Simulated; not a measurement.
**SnO2: relaxation and properties**

This session takes SnO2 and sets out to relax cell and atoms and see whether it has a gap, which orbitals make up the states near it and how charge is shared.

Program: an electronic-structure code. Level of theory: DFT LDA, scalar-relativistic, plane waves, PAW. These are calculated values, not measurements.

### 1 The structure to begin with

The structure is orthorhombic, space group Pbcn (No. 60). The conventional cell has a = 4.735 Å, b = 5.751 Å, c = 5.247 Å, α = 90.00°, β = 90.00°, γ = 90.00°. Sn (site symmetry 2) is surrounded by 6 O at 2.04 to 2.11 Å. O (site symmetry 1) is surrounded by 3 Sn at 2.04 to 2.11 Å.

Structure file:

```cif
data_structure
_symmetry_space_group_name_H-M 'P 1'
_symmetry_Int_Tables_number 1
_cell_length_a 4.7351
_cell_length_b 5.7509
_cell_length_c 5.2471
_cell_angle_alpha 90.000
_cell_angle_beta 90.000
_cell_angle_gamma 90.000
_cell_volume 142.89
loop_
_atom_site_label
_atom_site_type_symbol
_atom_site_fract_x
_atom_site_fract_y
_atom_site_fract_z
_atom_site_occupancy
Sn1 Sn 0.50000 0.66545 0.75000 1
Sn2 Sn 0.00000 0.83455 0.25000 1
Sn3 Sn 0.50000 0.33455 0.25000 1
Sn4 Sn 0.00000 0.16545 0.75000 1
O1 O 0.73031 0.60712 0.07860 1
O2 O 0.23031 0.89288 0.92140 1
O3 O 0.76969 0.89288 0.57860 1
O4 O 0.26969 0.60712 0.42140 1
O5 O 0.73031 0.39288 0.57860 1
O6 O 0.23031 0.10712 0.42140 1
O7 O 0.76969 0.10712 0.07860 1
O8 O 0.26969 0.39288 0.92140 1
```

Source of the structure: the Materials Project (structure only).

### 2 A first look at the start

Contents of input.yaml:

```yaml
crystal:
  lattice:
    - [4.73514617, 0.0, 0.0]
    - [0.0, 5.75091223, 0.0]
    - [0.0, 0.0, 5.24711425]
  atoms:
    - { symbol: Sn, position: [0.5, 0.66544775, 0.75] }
    - { symbol: Sn, position: [0.0, 0.83455225, 0.25] }
    - { symbol: Sn, position: [0.5, 0.33455225, 0.25] }
    - { symbol: Sn, position: [0.0, 0.16544775, 0.75] }
    - { symbol: O, position: [0.73030504, 0.60712347, 0.07860358] }
    - { symbol: O, position: [0.23030504, 0.89287653, 0.92139642] }
    - { symbol: O, position: [0.76969496, 0.89287653, 0.57860358] }
    - { symbol: O, position: [0.26969496, 0.60712347, 0.42139642] }
    - { symbol: O, position: [0.73030504, 0.39287653, 0.57860358] }
    - { symbol: O, position: [0.23030504, 0.10712347, 0.42139642] }
    - { symbol: O, position: [0.76969496, 0.10712347, 0.07860358] }
    - { symbol: O, position: [0.26969496, 0.39287653, 0.92139642] }
basis:
  ecutwfc: 420
kpoints:
  mp_grid: { grid: [4, 4, 4] }
hamiltonian:
  xc: lda
scf:
  occupations: { method: gaussian, width: 0.1 }
output:
  forces: true
  stress: true
  eigenvalues: true
```

Command:

```
> dft run input.yaml --threads 4 --pin off --max-ram 10240MiB --backend cpu --events-out ev --progress --plain --runs-dir out
```

Standard output, shortened:

```text
[...]
SCF converged after 7 iterations
Free energy (F): -27960.525310 eV
[...]
E sigma→0 (E₀):  -27960.525310 eV
Fermi energy:    9.476131 eV
[...]
--- Forces (eV/Å), atoms counted from 1 ---
  atom   1  Sn     0.00000000    -0.04566812    -0.00000000
  atom   2  Sn     0.00000000     0.04566812     0.00000000
  atom   3  Sn    -0.00000000     0.04566812     0.00000000
  atom   4  Sn     0.00000000    -0.04566812     0.00000000
  atom   5  O     -0.07260368    -0.02756638    -0.02139835
  atom   6  O     -0.07260368     0.02756638     0.02139835
  atom   7  O      0.07260368     0.02756638    -0.02139835
  atom   8  O      0.07260368    -0.02756638     0.02139835
[...]
--- Stress (GPa, compression-positive) ---
       -4.749193       0.000000       0.000000
        0.000000      -4.676008       0.000000
        0.000000       0.000000      -4.926563
  P = ⅓ Tr σ = -4.7839 GPa (-47.839 kbar)
--- Band table (eV; the first three rows and the last of 27) ---
[...]
```

Run time: 4.3 s. Hardware: 4 threads of Arm Neoverse V1, shared host; peak memory 0.59 GiB.

The probe gives pressure -4.8 GPa, largest force 0.08 eV/Å, gap on this mesh 1.24 eV. The gap decides the next run's mesh: 6×6×6 points and a smearing of 0.02 eV.

### 3 Full relaxation

input.yaml: that of step 2 with these lines changed.

```diff
@@ -21,3 +21,3 @@
 kpoints:
-  mp_grid: { grid: [4, 4, 4] }
+  mp_grid: { grid: [6, 6, 6] }
 hamiltonian:
@@ -25,3 +25,3 @@
 scf:
-  occupations: { method: gaussian, width: 0.1 }
+  occupations: { method: gaussian, width: 0.02 }
 output:
@@ -30 +30,6 @@
   eigenvalues: true
+relax:
+  adjacent_minimum: "off"
+  f_tol: 0.005
+  max_steps: 80
+  cell: { stress_tol: 0.05 }
```

Command:

```
> dft run input.yaml --threads 4 --pin off --max-ram 10240MiB --backend cpu --events-out ev --progress --plain --runs-dir out
```

Standard output:

```text
Warning: RAYON_NUM_THREADS=4 ignored (pool sized by the plan → 4); use --threads N
Engine: dft, aarch64-unknown-linux-gnu
Pseudopotentials: kind: paw
Pseudopotential: Sn, paw, valence charge 14, recommended cutoff 420 eV (normal), Sn.paw
Pseudopotential: O, paw, valence charge 6, recommended cutoff 420 eV (normal), O.paw
Functional definition: SPW92
  exchange = slater_x
  correlation = pw_c
Crystal: 12 atoms, lattice volume = 142.886 Å³
Basis set: ecut = 420 eV, 2809 PW (Γ)
Bands: 64, of which v1, the nominal top of the filled ones, is band 52 counted from 1 (51 counted from 0)
Symmetry: 8 space group operations
Space group: Pbcn (ITA 60), of the structure as read, at distance tolerance 5.2e-5 Å
k-points: 64 of 216
Non-local potential: Sn, projectors of the file, l = 0: 2, l = 1: 2, l = 2: 2, l = 3: 2
Non-local potential: O, projectors of the file, l = 0: 2, l = 1: 2, l = 2: 1
PAW form: soft (Blöchl's): semilocal exchange-correlation on the pseudo side does not see the compensation charge
PAW frozen core: Sn, regenerated for the run's functional, and the local potential with it (the file was generated under x = pbe(κ = 0.804, μ = 0.2195149727645171), c = pbe(β = 0.06672455060314922))
PAW frozen core: O, regenerated for the run's functional, and the local potential with it (the file was generated under x = pbe(κ = 0.804, μ = 0.2195149727645171), c = pbe(β = 0.06672455060314922))
PAW one-centre angular grid: Sn, 590 points (default); XC on 64 Gauss nodes
PAW one-centre angular grid: O, 110 points (default); XC on 64 Gauss nodes
Initial density: superposition of atomic densities (neutral atoms: chi_scale 0, normalization atom), corrected by the library's trained network
Initial wavefunctions: pseudopotential atomic-orbital guess
Functional: x = slater, c = lda
SCF iter   1: F=—  HF=-27960.660829 eV  |F-HF|=—  |Δ(HF+E_count)|=         —  Δρ=1.93e-2  dr2=4.45e-1  ethr=1.77e-3  ⟨swp⟩=6.5  Hψ=16687  notcnv=0  defer=24
preconditioner: auto → Resta (q_TF=auto, 2.588 Å⁻¹)  ε∞=3.7  [insulator: Δε(μ)=1.068 eV  Ē_g=19.235 eV  σ=0.020 eV  W_gap=1.00  n_scr=38 (ndim 8)  ℏωp=31.7 eV  f_vac=0.028  D(μ)=0.00/eV (n_scr^D=0)  ε∞_Penn≈3.7]
SCF iter   2: F=—  HF=-27960.534386 eV  |F-HF|=—  |Δ(HF+E_count)|=   1.26e-1  Δρ=4.98e-3  dr2=1.38e-2  ethr=4.28e-4  ⟨swp⟩=2.0  Hψ=6192  notcnv=0  defer=499
SCF iter   3: F=—  HF=-27960.529626 eV  |F-HF|=—  |Δ(HF+E_count)|=   4.76e-3  Δρ=2.18e-3  dr2=3.60e-3  ethr=1.33e-5  ⟨swp⟩=2.2  Hψ=7125  notcnv=0  defer=499
SCF iter   4: F=—  HF=-27960.528493 eV  |F-HF|=—  |Δ(HF+E_count)|=   1.13e-3  Δρ=3.73e-4  dr2=1.56e-4  ethr=3.46e-6  ⟨swp⟩=2.0  Hψ=6658  notcnv=0  defer=499
SCF iter   5: F=—  HF=-27960.528490 eV  |F-HF|=—  |Δ(HF+E_count)|=   2.90e-6  Δρ=7.89e-5  dr2=7.84e-6  ethr=1.50e-7  ⟨swp⟩=2.0  Hψ=5398  notcnv=0  defer=499
SCF iter   6: F=—  HF=-27960.528490 eV  |F-HF|=—  |Δ(HF+E_count)|=   2.90e-7  Δρ=1.65e-5  dr2=3.05e-7  ethr=7.54e-9  ⟨swp⟩=2.2  Hψ=5049  notcnv=0  defer=499
SCF iter   7: F=-27960.528490 eV  HF=-27960.528490 eV  |F-HF|=7.12e-9  |Δ(HF+E_count)|=   3.92e-8  Δρ=2.81e-6  dr2=1.18e-8  ethr=9.62e-11  ⟨swp⟩=11.8  Hψ=19882  notcnv=0
SCF 1 converged in 7 iterations: F = -27960.528490 eV  dr2 = 1.18e-8
relax step   1: F+E_penalty+E_count = -27960.52849011 eV  Δ(F+E_penalty+E_count) = +0.000e0 eV  max|allowed force component| = 7.241e-2 eV/Å  Δτ_max = 0.0000 Å  P = -4.758 GPa  Ω = 142.886 Å³  (7 SCF iters, dr2 threshold 1.00e-7 eV, accepted)
Crystal: 12 atoms, lattice volume = 139.325 Å³
Basis set: ecut = 420 eV, 2709 PW (Γ)
Initial density: handed on by an earlier stage of this run
Initial wavefunctions: those handed on with the density
iter 1 solved again at ethr=2.51e-5 eV; its pass at ethr=3.10e-3 eV (dr2=2.61e-2 eV) is discarded
SCF iter   1: F=—  HF=-27960.611206 eV  |F-HF|=—  |Δ(HF+E_count)|=         —  Δρ=5.34e-3  dr2=2.56e-2  ethr=2.51e-5  ⟨swp⟩=4.1  Hψ=18671  notcnv=0  defer=8
preconditioner: auto → Resta (q_TF=auto, 2.599 Å⁻¹)  ε∞=3.7  [insulator: Δε(μ)=1.529 eV  Ē_g=19.530 eV  σ=0.020 eV  W_gap=1.00  n_scr=38 (ndim 8)  ℏωp=32.1 eV  f_vac=0.019  D(μ)=0.00/eV (n_scr^D=0)  ε∞_Penn≈3.7]
SCF iter   2: F=—  HF=-27960.603748 eV  |F-HF|=—  |Δ(HF+E_count)|=   7.46e-3  Δρ=2.02e-3  dr2=2.91e-3  ethr=2.46e-5  ⟨swp⟩=2.5  Hψ=6339  notcnv=0
SCF iter   3: F=—  HF=-27960.603000 eV  |F-HF|=—  |Δ(HF+E_count)|=   7.49e-4  Δρ=8.16e-4  dr2=6.94e-4  ethr=2.80e-6  ⟨swp⟩=2.0  Hψ=7095  notcnv=0
SCF iter   4: F=—  HF=-27960.602798 eV  |F-HF|=—  |Δ(HF+E_count)|=   2.01e-4  Δρ=1.37e-4  dr2=3.38e-5  ethr=6.68e-7  ⟨swp⟩=2.6  Hψ=6773  notcnv=0
SCF iter   5: F=—  HF=-27960.602793 eV  |F-HF|=—  |Δ(HF+E_count)|=   4.93e-6  Δρ=4.68e-5  dr2=2.06e-6  ethr=3.25e-8  ⟨swp⟩=2.0  Hψ=7237  notcnv=0
SCF iter   6: F=-27960.602794 eV  HF=-27960.602794 eV  |F-HF|=1.61e-8  |Δ(HF+E_count)|=   4.25e-7  Δρ=6.69e-6  dr2=6.54e-8  ethr=1.15e-9  ⟨swp⟩=8.0  Hψ=17813  notcnv=0
SCF 2 converged in 6 iterations: F = -27960.602794 eV  dr2 = 6.54e-8
relax step   2: F+E_penalty+E_count = -27960.60279390 eV  Δ(F+E_penalty+E_count) = -7.430e-2 eV  max|allowed force component| = 1.973e-2 eV/Å  Δτ_max = 0.0158 Å  P = +0.302 GPa  Ω = 139.325 Å³  energy of the carried Pulay correction = +2.525e-2 eV  (6 SCF iters, dr2 threshold 1.20e-6 eV, accepted)
Crystal: 12 atoms, lattice volume = 139.556 Å³
iter 1 solved again at ethr=2.25e-7 eV; its pass at ethr=3.10e-3 eV (dr2=2.34e-4 eV) is discarded
SCF iter   1: F=—  HF=-27960.602199 eV  |F-HF|=—  |Δ(HF+E_count)|=         —  Δρ=7.33e-4  dr2=2.81e-4  ethr=2.25e-7  ⟨swp⟩=3.6  Hψ=19229  notcnv=0  defer=3
preconditioner: auto → Resta (q_TF=auto, 2.598 Å⁻¹)  ε∞=3.7  [insulator: Δε(μ)=1.496 eV  Ē_g=19.499 eV  σ=0.020 eV  W_gap=1.00  n_scr=38 (ndim 8)  ℏωp=32.1 eV  f_vac=0.022  D(μ)=0.00/eV (n_scr^D=0)  ε∞_Penn≈3.7]
SCF iter   2: F=—  HF=-27960.602141 eV  |F-HF|=—  |Δ(HF+E_count)|=   5.80e-5  Δρ=3.78e-4  dr2=8.79e-5  ethr=2.25e-7  ⟨swp⟩=1.0  Hψ=4096  notcnv=0
SCF iter   3: F=—  HF=-27960.602118 eV  |F-HF|=—  |Δ(HF+E_count)|=   2.24e-5  Δρ=8.08e-5  dr2=7.83e-6  ethr=8.45e-8  ⟨swp⟩=2.0  Hψ=6239  notcnv=0
SCF iter   4: F=-27960.602116 eV  HF=-27960.602116 eV  |F-HF|=1.27e-7  |Δ(HF+E_count)|=   1.95e-6  Δρ=2.59e-5  dr2=5.70e-7  ethr=1.09e-9  ⟨swp⟩=7.4  Hψ=19307  notcnv=0
SCF 3 converged in 4 iterations: F = -27960.602116 eV  dr2 = 5.70e-7
relax step   3: F+E_penalty+E_count = -27960.60211619 eV  Δ(F+E_penalty+E_count) = +6.777e-4 eV  max|allowed force component| = 2.504e-2 eV/Å  Δτ_max = 0.0032 Å  P = +0.025 GPa  Ω = 139.556 Å³  energy of the carried Pulay correction = +2.359e-2 eV  (4 SCF iters, dr2 threshold 1.14e-6 eV, accepted)
[... 9 lines left out ...]
relax step   4: F+E_penalty+E_count = -27960.60228657 eV  Δ(F+E_penalty+E_count) = -1.704e-4 eV  max|allowed force component| = 1.435e-2 eV/Å  Δτ_max = 0.0028 Å  P = +0.011 GPa  Ω = 139.544 Å³  energy of the carried Pulay correction = +2.368e-2 eV  (5 SCF iters, dr2 threshold 4.67e-8 eV, accepted)
[... 9 lines left out ...]
relax step   5: F+E_penalty+E_count = -27960.60219529 eV  Δ(F+E_penalty+E_count) = +9.128e-5 eV  max|allowed force component| = 2.963e-3 eV/Å  Δτ_max = 0.0008 Å  P = -0.010 GPa  Ω = 139.568 Å³  energy of the carried Pulay correction = +2.350e-2 eV  (5 SCF iters, dr2 threshold 1.91e-8 eV, accepted)
[... 9 lines left out ...]
relax step   6: F+E_penalty+E_count = -27960.58086819 eV  Δ(F+E_penalty+E_count) = +2.133e-2 eV  max|allowed force component| = 3.013e-3 eV/Å  Δτ_max = 0.0000 Å  P = -0.235 GPa  Ω = 139.568 Å³  stress off target by 2.61e-1 GPa  SCF on the basis re-selected at this cell (its energy is not comparable with the rows above)  (5 SCF iters)
[... 9 lines left out ...]
relax step   7: F+E_penalty+E_count = -27960.58212570 eV  Δ(F+E_penalty+E_count) = -1.258e-3 eV  max|allowed force component| = 1.265e-3 eV/Å  Δτ_max = 0.0012 Å  P = -0.010 GPa  Ω = 139.408 Å³  energy of the carried Pulay correction = +1.125e-3 eV  (4 SCF iters, dr2 threshold 1.70e-7 eV, accepted)
iter 1 solved again at ethr=1.04e-7 eV; its pass at ethr=3.10e-3 eV (dr2=1.08e-4 eV) is discarded
SCF iter   1: F=—  HF=-27960.580965 eV  |F-HF|=—  |Δ(HF+E_count)|=         —  Δρ=1.93e-5  dr2=2.44e-7  ethr=1.04e-7  ⟨swp⟩=3.6  Hψ=28954  notcnv=0
preconditioner: auto → Resta (q_TF=auto, 2.598 Å⁻¹)  ε∞=3.7  [insulator: Δε(μ)=1.504 eV  Ē_g=19.506 eV  σ=0.020 eV  W_gap=1.00  n_scr=38 (ndim 8)  ℏωp=32.1 eV  f_vac=0.022  D(μ)=0.00/eV (n_scr^D=0)  ε∞_Penn≈3.7]
SCF iter   2: F=—  HF=-27960.580964 eV  |F-HF|=—  |Δ(HF+E_count)|=   5.26e-7  Δρ=8.97e-6  dr2=8.73e-8  ethr=2.35e-10  ⟨swp⟩=2.9  Hψ=8045  notcnv=0
SCF iter   3: F=—  HF=-27960.580964 eV  |F-HF|=—  |Δ(HF+E_count)|=   7.70e-9  Δρ=4.59e-6  dr2=2.37e-8  ethr=8.40e-11  ⟨swp⟩=2.0  Hψ=5240  notcnv=0
SCF iter   4: F=—  HF=-27960.580964 eV  |F-HF|=—  |Δ(HF+E_count)|=   2.10e-9  Δρ=8.03e-7  dr2=7.28e-10  ethr=2.28e-11  ⟨swp⟩=2.0  Hψ=6181  notcnv=0
SCF iter   5: F=-27960.580964 eV  HF=-27960.580964 eV  |F-HF|=7.28e-12  |Δ(HF+E_count)|=  1.09e-11  Δρ=1.71e-7  dr2=3.14e-11  ethr=1.00e-12  ⟨swp⟩=5.8  Hψ=15539  notcnv=0
SCF 8 converged in 5 iterations: F = -27960.580964 eV  dr2 = 3.14e-11
relax step   8: F+E_penalty+E_count = -27960.58096404 eV  Δ(F+E_penalty+E_count) = +1.162e-3 eV  max|allowed force component| = 1.134e-3 eV/Å  Δτ_max = 0.0000 Å  P = -0.015 GPa  Ω = 139.408 Å³  stress off target by 1.88e-2 GPa  SCF on the basis re-selected at this cell (its energy is not comparable with the rows above)  (5 SCF iters)
basis re-selected at this cell: Δ(F+E_penalty+E_count) = +1.162e-3 eV, ΔP = -0.006 GPa vs the last step (what re-selecting the basis moved, of the pressure what is left beyond the Pulay correction that the steps carried, after the strain that the cell walked since its last selection, with what the two solves' SCF thresholds leave and, on support functions, any second-order correction that the steps lacked; it is no measure of the basis error at this ecutwfc). This SCF's stress stands 1.88e-2 GPa from its target on what of the cell is left free (relax.cell.stress_tol is 5.00e-2 GPa) and its largest allowed force component is 1.13e-3 eV/Å (relax.f_tol is 5.00e-3 eV/Å): within both
SCF converged after 5 iterations
Free energy (F): -27960.580964 eV
Harris-Foulkes:  -27960.580964 eV  (|F-HF|=7.28e-12)
Internal energy: -27960.580964 eV  (E = F + TS)
E sigma→0 (E₀):  -27960.580964 eV
Fermi energy:    9.990255 eV
--- Per-component energies (eV) ---
  E_band       = -217.301954
  E_kinetic    = 2163.565731
  E_local      = -5495.441204  (includes V_loc(G=0)·N_el)
  E_nonlocal   = 301.959293
  E_hartree    = 2865.652658
  E_xc         = -2084.637004
  E_vxc        = -1129.673293  (∫ρ·V_xc dr)
  E_paw        = -17205.115238  (= ΣΔE_a)
  E_vpaw       = -1789.037505  (= ΣTr[D̂ρ^β])
  E_aug_tail   = 0.020007  (compensation charges beyond the density's cutoff)
  E_ewald      = -8509.060172
  E_core_change = 2.474965  (= ΣΔE_core)
  E_smearing   = -0.000000  (= −TS)
  E_closure    = -0.000000  (closes the sum)
  Σ components = -27960.580964   (vs F -27960.580964, Δ=0.00e0)
--- Forces (eV/Å), atoms counted from 1 ---
  atom   1  Sn    -0.00000000    -0.00113407     0.00000000
  atom   2  Sn     0.00000000     0.00113407    -0.00000000
  atom   3  Sn    -0.00000000     0.00113407     0.00000000
  atom   4  Sn    -0.00000000    -0.00113407    -0.00000000
  atom   5  O     -0.00075541    -0.00058418     0.00060387
  atom   6  O     -0.00075541     0.00058418    -0.00060387
  atom   7  O      0.00075541     0.00058418     0.00060387
  atom   8  O      0.00075541    -0.00058418    -0.00060387
  atom   9  O     -0.00075541     0.00058418     0.00060387
  atom  10  O     -0.00075541    -0.00058418    -0.00060387
  atom  11  O      0.00075541    -0.00058418     0.00060387
  atom  12  O      0.00075541     0.00058418    -0.00060387
  max |Σ_I F_I| component: 1.52e-18 eV/Å
--- Stress (GPa, compression-positive) ---
       -0.012546       0.000000       0.000000
        0.000000      -0.018797       0.000000
        0.000000       0.000000      -0.014826
  P = ⅓ Tr σ = -0.0154 GPa (-0.154 kbar)
--- Band table (eV; the first three rows and the last of 64) ---
  k-point 0: bands = ["-11.3220", "-11.1871", "-11.0975", "-10.7867", "-10.6466", "-10.4859", "-10.3708", "-10.3563", "-10.3126", "-10.2673", "-10.2491", "-10.2373", "-10.2062", "-10.2006", "-10.1583", "-10.1458", "-10.1394", "-10.1353", "-10.1221", "-10.1030", "-9.3828", "-7.5665", "-7.3036", "-7.2193", "-6.9080", "-5.6717", "-5.6103", "-5.4458", "1.2875", "2.2960", "2.4553", "4.0037", "4.3985", "4.7174", "4.9701", "6.2146", "6.2186", "6.3049", "6.4092", "7.0303", "7.1942", "7.1986", "7.7747", "7.8564", "8.1100", "8.3354", "8.6370", "8.6389", "8.6567", "9.0673", "9.1134", "9.2383", "10.7422", "15.4763", "15.5198", "16.0094", "16.2193", "17.1639", "17.9356", "19.2779", "19.3213", "19.4008", "20.0058", "20.4255"]
  k-point 1: bands = ["-11.2739", "-11.2304", "-11.1776", "-10.6741", "-10.5740", "-10.4782", "-10.4489", "-10.3634", "-10.3143", "-10.2671", "-10.2490", "-10.2410", "-10.2308", "-10.2065", "-10.1841", "-10.1423", "-10.1253", "-10.1216", "-10.1202", "-10.1090", "-9.2939", "-7.7375", "-7.2533", "-7.1452", "-6.9972", "-5.6177", "-5.5804", "-5.5344", "1.3471", "2.3101", "2.5330", "4.1482", "4.6273", "4.7866", "4.8822", "5.5540", "5.9634", "6.1998", "6.6819", "6.9411", "7.0143", "7.7364", "7.7940", "7.9132", "8.0829", "8.2597", "8.5147", "8.6071", "8.6387", "9.0678", "9.1163", "9.1494", "11.3972", "15.3534", "15.4668", "16.0458", "16.4166", "17.1488", "17.4729", "18.6797", "19.2820", "19.5558", "19.8990", "20.4475"]
  k-point 2: bands = ["-11.2965", "-11.2772", "-11.1344", "-10.6663", "-10.4941", "-10.4559", "-10.4358", "-10.3877", "-10.3181", "-10.2810", "-10.2630", "-10.2551", "-10.2155", "-10.2080", "-10.2058", "-10.1560", "-10.1271", "-10.1234", "-10.1153", "-10.1095", "-9.0313", "-8.1500", "-7.3087", "-7.1727", "-6.7464", "-5.8153", "-5.5278", "-5.5210", "1.5134", "2.0304", "3.2208", "4.3482", "4.6805", "4.9457", "5.1569", "5.2035", "5.4377", "5.5829", "6.0367", "7.1927", "7.2198", "7.3834", "8.0398", "8.1234", "8.1906", "8.3490", "8.5124", "8.5336", "8.7741", "9.0683", "9.0849", "9.1094", "12.5974", "14.7649", "15.4331", "15.6858", "16.9686", "17.3324", "17.4098", "17.6815", "18.5040", "19.6816", "20.3624", "20.6215"]
  k-point 63: bands = ["-11.1268", "-11.1268", "-11.1268", "-11.1268", "-10.5188", "-10.5188", "-10.5188", "-10.5188", "-10.2941", "-10.2941", "-10.2941", "-10.2941", "-10.1593", "-10.1593", "-10.1593", "-10.1593", "-10.1227", "-10.1227", "-10.1227", "-10.1227", "-7.5090", "-7.5090", "-7.5090", "-7.5090", "-6.3993", "-6.3993", "-6.3993", "-6.3993", "3.0086", "3.0086", "3.0086", "3.0086", "5.2295", "5.2295", "5.2295", "5.2295", "5.9135", "5.9135", "5.9135", "5.9135", "7.6246", "7.6246", "7.6246", "7.6246", "8.1848", "8.1848", "8.1848", "8.1848", "8.8623", "8.8623", "8.8623", "8.8623", "14.7334", "14.7334", "14.7334", "14.7334", "17.8791", "17.8791", "17.8791", "17.8791", "20.1195", "20.1195", "20.1195", "20.1195"]
--- Relaxed structure (6 steps of the walk, 6 accepted, 2 SCFs on fresh bases) ---
  F+E_penalty+E_count = -27960.58096404 eV   max|allowed force component| = 1.134e-3 eV/Å   (the final SCF, on the basis selected at the relaxed cell)
  cell:  # Å, volume = 139.4082 Å³
    - [4.703451464205295, 0.0, 0.0]
    - [0.0, 5.695173552964237, 0.0]
    - [0.0, 0.0, 5.2043287801904805]
  atoms:
    - { symbol: Sn, position: [0.5, 0.6673207228203116, 0.7499999999999999] }
    - { symbol: Sn, position: [-3.339132756292563e-20, 0.8326792771796885, 0.24999999999999997] }
    - { symbol: Sn, position: [0.5, 0.3326792771796885, 0.24999999999999997] }
    - { symbol: Sn, position: [-3.339132756292563e-20, 0.16732072282031157, 0.7499999999999999] }
    - { symbol: O, position: [0.7310207532015497, 0.6049099217655484, 0.07763009786222709] }
    - { symbol: O, position: [0.23102075320154972, 0.8950900782344516, 0.9223699021377728] }
    - { symbol: O, position: [0.7689792467984503, 0.8950900782344516, 0.577630097862227] }
    - { symbol: O, position: [0.26897924679845026, 0.6049099217655484, 0.4223699021377728] }
    - { symbol: O, position: [0.7310207532015497, 0.39509007823445164, 0.577630097862227] }
    - { symbol: O, position: [0.23102075320154972, 0.10490992176554842, 0.4223699021377728] }
    - { symbol: O, position: [0.7689792467984503, 0.10490992176554842, 0.07763009786222709] }
    - { symbol: O, position: [0.26897924679845026, 0.39509007823445164, 0.9223699021377728] }
```

Wall time 74 s (4 threads of Arm Neoverse V1, shared host); peak memory 0.78 GiB.

Relaxation path:

```csv
step,energy from step 1 (eV/cell),largest force component (eV/Å),pressure (GPa),volume (Å³)
1,0.0000,0.0724,-4.76,142.89
2,-0.0743,0.0197,0.30,139.32
3,-0.0736,0.0250,0.02,139.56
4,-0.0738,0.0143,0.01,139.54
5,-0.0737,0.0030,-0.01,139.57
6,-0.0524,0.0030,-0.24,139.57
7,-0.0536,0.0013,-0.01,139.41
8,-0.0525,0.0011,-0.02,139.41
```

Step 1 is the start. Steps 6, 8 each repeat the geometry before them on a plane-wave basis chosen anew, so the energy can jump there without any move.

|  | before | after | change |
| --- | --- | --- | --- |
| a (Å) | 4.735 | 4.703 | -0.7 % |
| b (Å) | 5.751 | 5.695 | -1.0 % |
| c (Å) | 5.247 | 5.204 | -0.8 % |
| volume (Å³/atom) | 11.91 | 11.62 | -2.4 % |
| shortest distance (Å) | 2.037 | 2.022 | -0.8 % |
| space group (0.01 Å) | Pbcn | Pbcn | same |

The run keeps the 8 symmetry operations of the start, so it could not have lowered the symmetry.

[end of part 1 of 2]
